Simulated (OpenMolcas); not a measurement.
# Ag⁵⁺ among point charges: CASSCF and CASPT2 levels and susceptibility

Aim: the splitting of the states of Ag⁵⁺ in the field of 6 point charges, its lowest levels with spin-orbit coupling and its magnetic susceptibility.

Program: OpenMolcas 26.06. Level of theory: state-averaged CASSCF and CASPT2, spin-orbit coupling by RASSI with atomic mean-field integrals. These are calculated values, not measurements, unless marked.

**1. Starting point**

- Species: Ag⁵⁺ (silver, Z = 47, 42 electrons)
- Basis: ANO-RCC-VDZP [6s5p3d1f], 43 functions
- Scalar Hamiltonian: DKH2, point nucleus
- Inactive shells: 1s 2s 2p 3s 3p 3d 4s 4p
- Active space: 6 electrons in 5 orbitals (4d)
- Some configurations of this space: 4d⁶
- Orbitals: optimised for each spin and parity, averaged over all roots

Outer shells as boxes (Hund's rule):

4d6
```
4d [↑↓][↑ ][↑ ][↑ ][↑ ]
```

The ion sits among 6 point charges of -1.7 e arranged as an octahedron (Oh), 1.85 Å from the ion.

The work runs as a chain of OpenMolcas steps in one folder; each step below is one input file. Labels, J, g values, rates, χT and fits are worked out afterwards by a script from the matrices that RASSI stores. The input lists half of the charges; inversion (Group=XYZ) makes the rest.

**2. Basis and integrals**

a.inp

```
&GATEWAY
Coord
1

Ag 0.0 0.0 0.0
Basis=ANO-RCC-VDZP
Group=XYZ
NoMove
AngMom=0.0 0.0 0.0
AMFI
XField
3 Angstrom 0
1.850000 0.000000 0.000000 -1.700000
0.000000 1.850000 0.000000 -1.700000
0.000000 0.000000 1.850000 -1.700000
&SEWARD
```

Started as:

```bash
> OMP_NUM_THREADS=1 MOLCAS_MEM=1689 MOLCAS_PROJECT=a pymolcas a.inp > a.log
```

Output:

```text
Basis set label: AG.ANO-RCC...6S5P3D1F.

      Electronic valence basis set:
      ------------------
      Associated Effective Charge  47.000000 au
      Associated Actual Charge     47.000000 au
      Nuclear Model: Point charge

      Shell  nPrim  nBasis  Cartesian Spherical Contaminant
         s      21       6        X
         p      18       5        X
         d      13       3                 X
         f       6       1                 X
                  Relativistic Douglas-Kroll-Hess integrals:
                    - DKH order of Hamiltonian: 2
                    - DKH order of Properties : 0
                  Atomic mean-field integrals
```

**3. Reference wave functions, quintets of even parity, 5 roots**

a.inp

```
&RASSCF
FileOrb=start.orb
Symmetry=1
Spin=5
nActEl=6 0 0
Inactive=9 9
Ras2=5 0
CIRoot=5 5 1
SDav=5
CIMx=300
Iter=120 100
PrWF=0.3
OrbListing=Nothing
MaxOrb=0
>>> COPY $Project.JobIph JOB001
```

start.orb holds the contracted functions of the basis, ordered by shell, or the orbitals of the step before.

Output (excerpt; [...] marks lines left out):

```text
[...]
      Number of active orbitals                  5
[...]
      Spin quantum number                      2.0
[...]
      Active orbitals                            5   0
[...]
      Number of CSFs                             5
      Number of root(s) required                 5
[...]
      Convergence after  7 iterations
[...]
      Natural orbitals and occupation numbers for root  1
      sym 1:   2.000000   1.000000   1.000000   1.000000   1.000000
      Natural orbitals and occupation numbers for root  2
      sym 1:   1.000000   2.000000   1.000000   1.000000   1.000000
      Natural orbitals and occupation numbers for root  3
      sym 1:   1.000000   1.000000   1.000000   2.000000   1.000000
::    RASSCF root number  1 Total energy:  -5320.06463203
::    RASSCF root number  2 Total energy:  -5320.06463203
::    RASSCF root number  3 Total energy:  -5320.06463203
::    RASSCF root number  4 Total energy:  -5320.03743116
::    RASSCF root number  5 Total energy:  -5320.03743116
```

**4. CASSCF: triplets of even parity, 45 roots**

a.inp

```
&RASSCF
FileOrb=start.orb
Symmetry=1
Spin=3
nActEl=6 0 0
Inactive=9 9
Ras2=5 0
CIRoot=45 45 1
SDav=45
CIMx=300
Iter=120 100
PrWF=0.3
OrbListing=Nothing
MaxOrb=0
>>> COPY $Project.JobIph JOB002
```

Started as:

```bash
> OMP_NUM_THREADS=1 MOLCAS_MEM=1689 MOLCAS_PROJECT=a pymolcas a.inp > a.log
```

Output (excerpt; [...] marks lines left out):

```text
[...]
      Number of active orbitals                  5
[...]
      Spin quantum number                      1.0
[...]
      Active orbitals                            5   0
[...]
      Number of CSFs                            45
      Number of root(s) required                45
[...]
      Convergence after  7 iterations
[...]
      Natural orbitals and occupation numbers for root  1
      sym 1:   1.259316   1.886885   0.348764   1.689409   0.815626
      Natural orbitals and occupation numbers for root  2
      sym 1:   1.692426   1.886806   0.345428   1.256287   0.819052
      Natural orbitals and occupation numbers for root  3
      sym 1:   1.874961   1.036735   1.073740   1.881548   0.133016
::    RASSCF root number  1 Total energy:  -5319.97572197
::    RASSCF root number  2 Total energy:  -5319.97572197
::    RASSCF root number  3 Total energy:  -5319.97572197
[...]
::    RASSCF root number 27 Total energy:  -5319.90975774
::    RASSCF root number 28 Total energy:  -5319.90146738
::    RASSCF root number 29 Total energy:  -5319.90146738
::    RASSCF root number 30 Total energy:  -5319.90146738
```

**5. CASSCF: singlets of even parity, 50 roots**

a.inp

```
&RASSCF
FileOrb=start.orb
Symmetry=1
Spin=1
nActEl=6 0 0
Inactive=9 9
Ras2=5 0
CIRoot=50 50 1
SDav=50
CIMx=300
Iter=120 100
PrWF=0.3
OrbListing=Nothing
MaxOrb=0
>>> COPY $Project.JobIph JOB003
```

Started as:

```bash
> OMP_NUM_THREADS=1 MOLCAS_MEM=1689 MOLCAS_PROJECT=a pymolcas a.inp > a.log
```

Output (excerpt; [...] marks lines left out):

```text
[...]
      Number of active orbitals                  5
[...]
      Spin quantum number                      0.0
[...]
      Active orbitals                            5   0
[...]
      Number of CSFs                            50
      Number of root(s) required                50
[...]
      Convergence after  7 iterations
[...]
      Natural orbitals and occupation numbers for root  1
      sym 1:   1.924511   1.924511   0.113233   1.924511   0.113233
      Natural orbitals and occupation numbers for root  2
      sym 1:   1.834685   1.945677   0.210853   1.115530   0.893255
      Natural orbitals and occupation numbers for root  3
      sym 1:   1.081604   1.947450   0.178992   1.866780   0.925175
::    RASSCF root number  1 Total energy:  -5319.94611232
::    RASSCF root number  2 Total energy:  -5319.92788788
::    RASSCF root number  3 Total energy:  -5319.92788788
[...]
::    RASSCF root number 27 Total energy:  -5319.83612126
::    RASSCF root number 28 Total energy:  -5319.83612126
::    RASSCF root number 29 Total energy:  -5319.82627982
::    RASSCF root number 30 Total energy:  -5319.81893121
```

**6. State interaction with spin-orbit coupling**

a.inp

```
&RASSI
NrOfJobIphs=3 5 45 50
1 2 3 4 5
1 2 3 4 5 6 7 8 9 10 11 12 13 14 15 16 17 18 19 20 21 22 23 24 25 26 27
28 29 30 31 32 33 34 35 36 37 38 39 40 41 42 43 44 45
1 2 3 4 5 6 7 8 9 10 11 12 13 14 15 16 17 18 19 20 21 22 23 24 25 26 27
28 29 30 31 32 33 34 35 36 37 38 39 40 41 42 43 44 45 46 47 48 49 50
IphNames
JOB001
JOB002
JOB003
EJob
SpinOrbit
DIPRint=1.0
SOCoupling=1000.0
Subsets=2
Property=9
'ANGMOM' 1 'ANGMOM' 2 'ANGMOM' 3 'MLTPL  1' 1 'MLTPL  1' 2 'MLTPL  1' 3
'AMFI' 1 'AMFI' 2 'AMFI' 3
SOProperty=3
'ANGMOM' 1 'ANGMOM' 2 'ANGMOM' 3
```

Output (excerpt; [...] marks lines left out):

```text
SPIN-FREE ENERGIES:
  (Shifted by EMIN (a.u.) =      -5320.0646320302)
 SF State       Relative EMIN(au)   Rel lowest level(eV)    D:o, cm**(-1)      L_eff
     1             0.0000000000        0.0000000000              0.0000         2.0
     2             0.0000000000        0.0000000000              0.0000         2.0
     3             0.0000000000        0.0000000000              0.0000         2.0
     4             0.0272008665        0.7401732836           5969.9001         2.0
     5             0.0272008665        0.7401732836           5969.9001         2.0
     6             0.0889100641        2.4193660949          19513.5035         4.2
     7             0.0889100641        2.4193660949          19513.5035         4.2
     8             0.0889100641        2.4193660949          19513.5035         4.2
     9             0.0998489855        2.7170293110          21914.3193         4.6
    10             0.0998489855        2.7170293110          21914.3193         4.6
[...]
Eigenvalues of complex Hamiltonian:
   -----------------------------------
  (Shifted by EMIN (a.u.) =      -5320.0646320302)
 SO State       Relative EMIN(au)   Rel lowest level(eV)    D:o, cm**(-1)     J-value
     1            -0.0121761768        0.0000000000              0.0000         3.0
     2            -0.0121761768        0.0000000000              0.0000         3.2
     3            -0.0121761768        0.0000000000              0.0000         3.1
     4            -0.0093247338        0.0775917153            625.8194         3.1
     5            -0.0093247338        0.0775917153            625.8194         2.8
     6            -0.0082918682        0.1056974207            852.5072         3.3
     7            -0.0082918682        0.1056974207            852.5072         3.2
     8            -0.0082918682        0.1056974207            852.5072         2.1
     9            -0.0056244702        0.1782810174           1437.9334         2.8
    10            -0.0000806523        0.3291359874           2654.6608         2.0
    11            -0.0000806523        0.3291359874           2654.6608         2.7
[...]
```

These steps took 47 s in all on 1 thread, shared host.

States without spin-orbit coupling:

```tsv
state	degeneracy	E (cm-1)	free-ion L (%)
5T2	3	0	D (100)
5E	2	5970	D (100)
3T1	3	19514	H (63)
3T2	3	21914	H (76)
3T1	3	23937	H (67)
1A1	1	26012	I (48)
3E	2	26167	H (79)
3T2	3	26670	G (74)
3T1	3	27243	P (58)
1T1	3	30012	I (67)
3T2	3	30378	F (72)
3A2	1	30451	F (100)
3T1	3	30621	H (42)
3E	2	31692	G (77)
1T2	3	33722	I (96)
3A1	1	33991	G (100)
3T1	3	35811	G (46)
1E	2	35965	G (67)
1A1	1	36816	I (48)
3T2	3	37521	D (91)
1T2	3	38047	I (71)
1A2	1	38280	I (97)
1T1	3	38604	G (66)
3E	2	40780	D (95)
```

With spin-orbit coupling:

```csv
E (cm-1),Degeneracy,Label,2S+1
0.0,3,T2,5
625.8,2,E,5
852.5,3,T1,5
1438,1,A1,5
2655,3,T1,5
3021,3,T2,5
8134,1,A2,5
8251,3,T2,5
8358,2,E,5
8695,3,T1,5
8938,1,A1,5
19368,1,A1,3
19982,2,E,3
20554,3,T2,3
21456,3,T1,3
22954,3,T1,3
23398,1,A2,3
23630,3,T2,3
23776,2,E,3
24632,2,E,3
25318,3,T1,3
25516,3,T2,3
26391,1,A1,3
26570,3,T1,3
```

The table of states holds 24 of 43 computed; the rest, higher up, is left out.

Powder χT (cm³ K/mol): 3.46 at 2 K, 3.47 at 5 K, 3.49 at 10 K, 3.52 at 20 K, 3.63 at 50 K, 3.81 at 100 K, 3.98 at 150 K, 4.14 at 200 K, 4.29 at 250 K, 4.40 at 300 K.

[end of part 1 of 2]
